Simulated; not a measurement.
# C2H4OSi: single points with varied inputs, part 2 of 2

Gaussian basis; the settings change from run to run.

## 6. revPBE/ANO-RCC-VTZP

Options: charge -1, multiplicity 2, atoms shaken by 0.08 Å, D3(BJ) dispersion, high accuracy.

The input, in.yaml:

```yaml
crystal:
  periodic: [false, false, false]
  atoms:
    - {symbol: C, position_ang: [-0.672570, 0.753656, -0.457310]}
    - {symbol: C, position_ang: [0.248749, 0.874383, 0.549056]}
    - {symbol: Si, position_ang: [0.376282, -1.076305, 0.221760]}
    - {symbol: O, position_ang: [-0.768076, -0.519490, -1.027868]}
    - {symbol: H, position_ang: [-1.298812, 1.637587, -0.966902]}
    - {symbol: H, position_ang: [0.528521, 1.694126, 1.100995]}
    - {symbol: H, position_ang: [1.657654, -1.607429, -0.527973]}
    - {symbol: H, position_ang: [-0.106028, -2.070245, 1.193952]}
basis:
  gaussian: {orbitals: ANO-RCC-VTZP}
total_charge: -1
magnetization: {spin_polarized: true, initial_magnetization: 1}
hamiltonian: {xc: {name: revPBE}, dispersion: d3bj}
accuracy: high
output: {forces: true}
```

On the command line:

```console
dft run in.yaml --threads 2 --pin off --events-out ev --progress --plain --max-ram 4352MiB
```

Log (excerpt; [...] marks lines left out):

```text
Functional definition: revPBE
  name "revPBE"
  cite "Zhang & Yang, Phys. Rev. Lett. 80, 890 (1998) doi:10.1103/PhysRevLett.80.890"
  cite "Perdew, Burke & Ernzerhof, Phys. Rev. Lett. 77, 3865 (1996) doi:10.1103/PhysRevLett.77.3865"
[...]
3404 factors; integrals over basis functions are off by at most 3.3e-9 eV
[...]
mean field -12080.11125748 eV, -443.9359005190 hartree, gradient 6.9e-8 eV, S^2 0.752247; 8 other end points of the search recorded, 0 dependent functions left out
[...]
reference -12080.11126349 eV, -443.9359007396 hartree; 20, 19 occupied and 160, 161 virtual orbitals, 3404 factors
Total energy: -12080.47945193 eV, -443.9494314152 hartree
Relativity: scalar
Atom 0 at    -0.672570     0.753656    -0.457310 Å, force    -0.351750     2.675920    -0.649031 eV/Å
Atom 1 at     0.248749     0.874383     0.549056 Å, force    -1.829985    -3.464555    -2.452649 eV/Å
Atom 2 at     0.376282    -1.076305     0.221760 Å, force     2.276220     0.644009     0.002484 eV/Å
Atom 3 at    -0.768076    -0.519490    -1.027868 Å, force    -0.444052     0.489367     0.361055 eV/Å
Atom 4 at    -1.298812     1.637587    -0.966902 Å, force     0.970502    -1.899336     0.783283 eV/Å
Atom 5 at     0.528521     1.694126     1.100995 Å, force     0.671417     1.671374     1.360198 eV/Å
Atom 6 at     1.657654    -1.607429    -0.527973 Å, force    -0.934915     0.180065     0.451579 eV/Å
Atom 7 at    -0.106028    -2.070245     1.193952 Å, force    -0.357438    -0.296844     0.143081 eV/Å
Dipole moment:    -0.537082    -0.373976    -0.600603 e Å
```

It took 3.2 min on 2 threads of Arm Neoverse V1, shared host; peak memory 1.1 GiB.

Largest force 4.622 eV/Å, ⟨S²⟩ 0.752.

## 7. B2PLYP/cc-pVDZ

Options: multiplicity 3, atoms shaken by 0.15 Å.

The input, in.yaml:

```yaml
crystal:
  periodic: [false, false, false]
  atoms:
    - {symbol: C, position_ang: [-0.510045, 0.777608, -0.569982]}
    - {symbol: C, position_ang: [0.305119, 0.930543, 0.325417]}
    - {symbol: Si, position_ang: [0.552942, -0.896284, 0.062620]}
    - {symbol: O, position_ang: [-0.545766, -0.518963, -1.078854]}
    - {symbol: H, position_ang: [-1.103386, 1.589358, -1.065287]}
    - {symbol: H, position_ang: [0.584055, 1.752705, 1.345730]}
    - {symbol: H, position_ang: [1.862183, -1.573879, -0.443648]}
    - {symbol: H, position_ang: [-0.145412, -1.927318, 1.088189]}
basis:
  gaussian: {orbitals: cc-pVDZ}
magnetization: {spin_polarized: true, initial_magnetization: 2}
hamiltonian: {xc: {name: B2PLYP}}
output: {forces: true}
```

Same command.

Log (excerpt; [...] marks lines left out):

```text
Functional definition: B2PLYP
  name "B2PLYP"
  cite "Grimme, J. Chem. Phys. 124, 034108 (2006) doi:10.1063/1.2148954"
  cite "Becke, Phys. Rev. A 38, 3098 (1988) doi:10.1103/PhysRevA.38.3098"
  cite "Lee, Yang & Parr, Phys. Rev. B 37, 785 (1988) doi:10.1103/PhysRevB.37.785"
[...]
748 factors; integrals over basis functions are off by at most 9.3e-4 eV
[...]
mean field -12043.56287361 eV, -442.5927721850 hartree, gradient 4.0e-6 eV, S^2 2.013060; 3 other end points of the search recorded, 0 dependent functions left out
8 core orbitals not correlated: weight in the atoms' cores, before any rotation towards them, 1.000 or more for the frozen orbitals, at most 0.000 for the correlated occupied ones
reference -12043.56302096 eV, -442.5927776000 hartree; 12, 10 occupied and 60, 62 virtual orbitals, 748 factors
second order -17.19626345 eV of doubles, -0.00000000 eV of singles
[...]
Total energy: -12048.20601209 eV, -442.7634043769 hartree
Atom 0 at    -0.510045     0.777608    -0.569982 Å, force   -15.346219     1.735658   -14.356845 eV/Å
Atom 1 at     0.305119     0.930543     0.325417 Å, force    15.370804     2.690987    16.310147 eV/Å
Atom 2 at     0.552942    -0.896284     0.062620 Å, force     3.737866    -3.513346     4.099928 eV/Å
Atom 3 at    -0.545766    -0.518963    -1.078854 Å, force    -2.457781     1.425449    -2.027182 eV/Å
Atom 4 at    -1.103386     1.589358    -1.065287 Å, force     0.451328    -1.100817    -0.454412 eV/Å
Atom 5 at     0.584055     1.752705     1.345730 Å, force    -1.768737    -2.627340    -3.005558 eV/Å
Atom 6 at     1.862183    -1.573879    -0.443648 Å, force    -0.841775     0.446849     0.286946 eV/Å
Atom 7 at    -0.145412    -1.927318     1.088189 Å, force     0.854514     0.942559    -0.853024 eV/Å
Dipole moment:     0.111440     0.088518     0.116308 e Å
```

Wall time 9.5 s (2 threads of Arm Neoverse V1, shared host).

Largest force 22.573 eV/Å, dipole 0.88 D, ⟨S²⟩ 2.013.

## 8. wB97/aug-cc-pVDZ

This run has high accuracy.

The input, in.yaml:

```yaml
crystal:
  periodic: [false, false, false]
  atoms:
    - {symbol: C, position_ang: [-0.660030, 0.775696, -0.483416]}
    - {symbol: C, position_ang: [0.231507, 0.827970, 0.520582]}
    - {symbol: Si, position_ang: [0.438377, -0.950254, 0.144236]}
    - {symbol: O, position_ang: [-0.745066, -0.496278, -1.010292]}
    - {symbol: H, position_ang: [-1.300842, 1.528724, -0.935940]}
    - {symbol: H, position_ang: [0.517395, 1.671814, 1.124048]}
    - {symbol: H, position_ang: [1.681928, -1.437625, -0.499978]}
    - {symbol: H, position_ang: [-0.071069, -1.977148, 1.084958]}
basis:
  gaussian: {orbitals: aug-cc-pVDZ}
hamiltonian: {xc: {name: wB97}}
accuracy: high
```

The command is unchanged.

Log (excerpt; [...] marks lines left out):

```text
Functional definition: wB97
  name "wB97"
  cite "Chai & Head-Gordon, J. Chem. Phys. 128, 084106 (2008) doi:10.1063/1.2834918"
  cite "Becke, J. Chem. Phys. 107, 8554 (1997) doi:10.1063/1.475007"
[...]
  # The coefficients of nought are those of the uniform gas.
[...]
      + integral(e_c_pw_opposite_spin*poly(b97_u_opposite, 1, cos1, cos2, cos3, cos4))
2588 factors; integrals over basis functions are off by at most 3.5e-9 eV
772 factors; integrals over basis functions are off by at most 1.8e-9 eV
[...]
mean field -12062.24822963 eV, -443.2794463534 hartree, gradient 6.0e-8 eV, S^2 0.000000; 0 other end points of the search recorded, 0 dependent functions left out
reference -12062.24822648 eV, -443.2794462376 hartree; 19, 19 occupied and 113, 113 virtual orbitals, 2588 factors
Total energy: -12062.24822648 eV, -443.2794462376 hartree
```

It took 23 s on 2 threads of Arm Neoverse V1, shared host; peak memory 0.74 GiB.

## 9. B97/pcseg-2

Options: unrestricted orbitals, a grid of angular degree 23.

Edit in.yaml of step 8 so:

```diff
@@ -12,4 +12,5 @@
 basis:
-  gaussian: {orbitals: aug-cc-pVDZ}
-hamiltonian: {xc: {name: wB97}}
-accuracy: high
+  gaussian: {orbitals: pcseg-2, final_grid: {core_spheres: 8, valence_spheres: 7, degree: 23}}
+magnetization: {spin_polarized: true, initial_magnetization: 0}
+hamiltonian: {xc: {name: B97}}
+output: {forces: true}
```

Launched as before.

Log (excerpt; [...] marks lines left out):

```text
Functional definition: B97
  name "B97"
  cite "Becke, J. Chem. Phys. 107, 8554 (1997) doi:10.1063/1.475007"
[...]
      + integral(e_c_pw_opposite_spin*poly(b97_u_opposite, cos0, cos1, cos2))
965 factors; their error is unknown
[...]
mean field -12062.68588137 eV, -443.2955297583 hartree, gradient 5.3e-5 eV, S^2 0.000000; 0 other end points of the search recorded, 0 dependent functions left out
[...]
reference -12062.68591707 eV, -443.2955310703 hartree; 19, 19 occupied and 161, 161 virtual orbitals, 965 factors
Total energy: -12062.68591707 eV, -443.2955310703 hartree
Atom 0 at    -0.660030     0.775696    -0.483416 Å, force    -0.221616     0.331685    -0.131584 eV/Å
Atom 1 at     0.231507     0.827970     0.520582 Å, force     0.183310     0.127609     0.246324 eV/Å
Atom 2 at     0.438377    -0.950254     0.144236 Å, force     0.148491    -0.230407     0.085675 eV/Å
Atom 3 at    -0.745066    -0.496278    -1.010292 Å, force    -0.118803    -0.235038    -0.211500 eV/Å
Atom 4 at    -1.300842     1.528724    -0.935940 Å, force     0.006563    -0.009219     0.003882 eV/Å
Atom 5 at     0.517395     1.671814     1.124048 Å, force     0.000917     0.005094     0.002606 eV/Å
Atom 6 at     1.681928    -1.437625    -0.499978 Å, force    -0.018304    -0.000838     0.019482 eV/Å
Atom 7 at    -0.071069    -1.977148     1.084958 Å, force     0.019443     0.011113    -0.014885 eV/Å
Dipole moment:     0.123979     0.108811     0.174212 e Å
```

Run time: 4.4 s. Hardware: 2 threads of Arm Neoverse V1, shared host.

Largest force 0.420 eV/Å, dipole 1.15 D, ⟨S²⟩ 0.000.

## 10. wB97M-V/def2-mTZVPP

Options: atoms shaken by 0.15 Å.

The input, in.yaml:

```yaml
crystal:
  periodic: [false, false, false]
  atoms:
    - {symbol: C, position_ang: [-0.783836, 0.584381, -0.319105]}
    - {symbol: C, position_ang: [0.055860, 1.196527, 0.394775]}
    - {symbol: Si, position_ang: [0.630330, -1.124846, 0.207485]}
    - {symbol: O, position_ang: [-0.660465, -0.506236, -1.032826]}
    - {symbol: H, position_ang: [-1.548579, 1.506412, -0.809125]}
    - {symbol: H, position_ang: [0.447325, 1.698408, 1.278184]}
    - {symbol: H, position_ang: [1.826140, -1.763910, -0.480487]}
    - {symbol: H, position_ang: [0.099528, -2.050726, 1.002575]}
basis:
  gaussian: {orbitals: def2-mTZVPP}
hamiltonian: {xc: {name: wB97M-V}}
```

Launched as before.

Log (excerpt; [...] marks lines left out):

```text
Functional definition: wB97M-V
  name "wB97M-V"
  cite "Mardirossian & Head-Gordon, J. Chem. Phys. 144, 214110 (2016) doi:10.1063/1.4952647"
  cite "Becke, J. Chem. Phys. 107, 8554 (1997) doi:10.1063/1.475007"
  cite "Vydrov & Van Voorhis, J. Chem. Phys. 133, 244103 (2010) doi:10.1063/1.3521275"
  # Of w^i u^j: cxij and so on, Table III.
[...]
  gx(w, u) = 1 - cx + cx01*u + cx10*w
  gss(w, u) = css00 + css04*u^4 + css10*w + css20*w^2 + css43*w^4*u^3
  gos(w, u) = cos00 + cos10*w + (cos20 + cos21*u)*w^2 + (cos60 + cos61*u)*w^6
[...]
      + integral(e_c_pw_mod_opposite_spin*gos(b97_w_opposite, b97_u_opposite)) + vv10(b, c)
995 factors; their error is unknown
285 factors; integrals over basis functions are off by at most 6.5e-6 eV
[...]
mean field -12058.80636342 eV, -443.1529601031 hartree, gradient 8.1e-5 eV, S^2 0.000000; 0 other end points of the search recorded, 0 dependent functions left out
reference -12058.80640919 eV, -443.1529617852 hartree; 19, 19 occupied and 90, 90 virtual orbitals, 995 factors
Total energy: -12058.80640919 eV, -443.1529617852 hartree
```

Run time: 6 s. Hardware: 2 threads of Arm Neoverse V1, shared host.

## 11. The runs in one table

```
              level  charge  multiplicity  geometry  functions  energy (eV)     time
         BLYP/6-31G       0             1    scaled         48   -12058.328   0.65 s
    wB97M-V/cc-pVDZ       1             2   relaxed         80   -12051.639     10 s
  HSE06/def2-mTZVPP       0             1    shaken        109   -12056.130    1.4 s
  CAM-B3LYP/cc-pVTZ       0             3   relaxed        180   -12059.219      5 s
revPBE/ANO-RCC-VTZP      -1             2    shaken        180   -12080.479  3.2 min
     B2PLYP/cc-pVDZ       0             3    shaken         80   -12048.206    9.5 s
   wB97/aug-cc-pVDZ       0             1   relaxed        132   -12062.248     23 s
        B97/pcseg-2       0             1   relaxed        180   -12062.686    4.4 s
wB97M-V/def2-mTZVPP       0             1    shaken        109   -12058.806      6 s
```

## 12. Results

What follows sums up all 2 parts.

| quantity | value |
| --- | --- |
| runs | 9 |
| quickest | BLYP/6-31G, 0.65 s |
| slowest | revPBE/ANO-RCC-VTZP, 3.2 min |
| spread of total energies, same state and geometry | 0.4 eV |

Run time spans a factor of 299, from BLYP/6-31G to revPBE/ANO-RCC-VTZP. The jobs differ in tasks and options as well as level. At the PBE0-D4/def2-TZVP geometry and in the same state, runs without warnings or point charges leave forces up to 0.42 eV/Å (B97/pcseg-2), against 2.3 eV/Å where the atoms were moved.
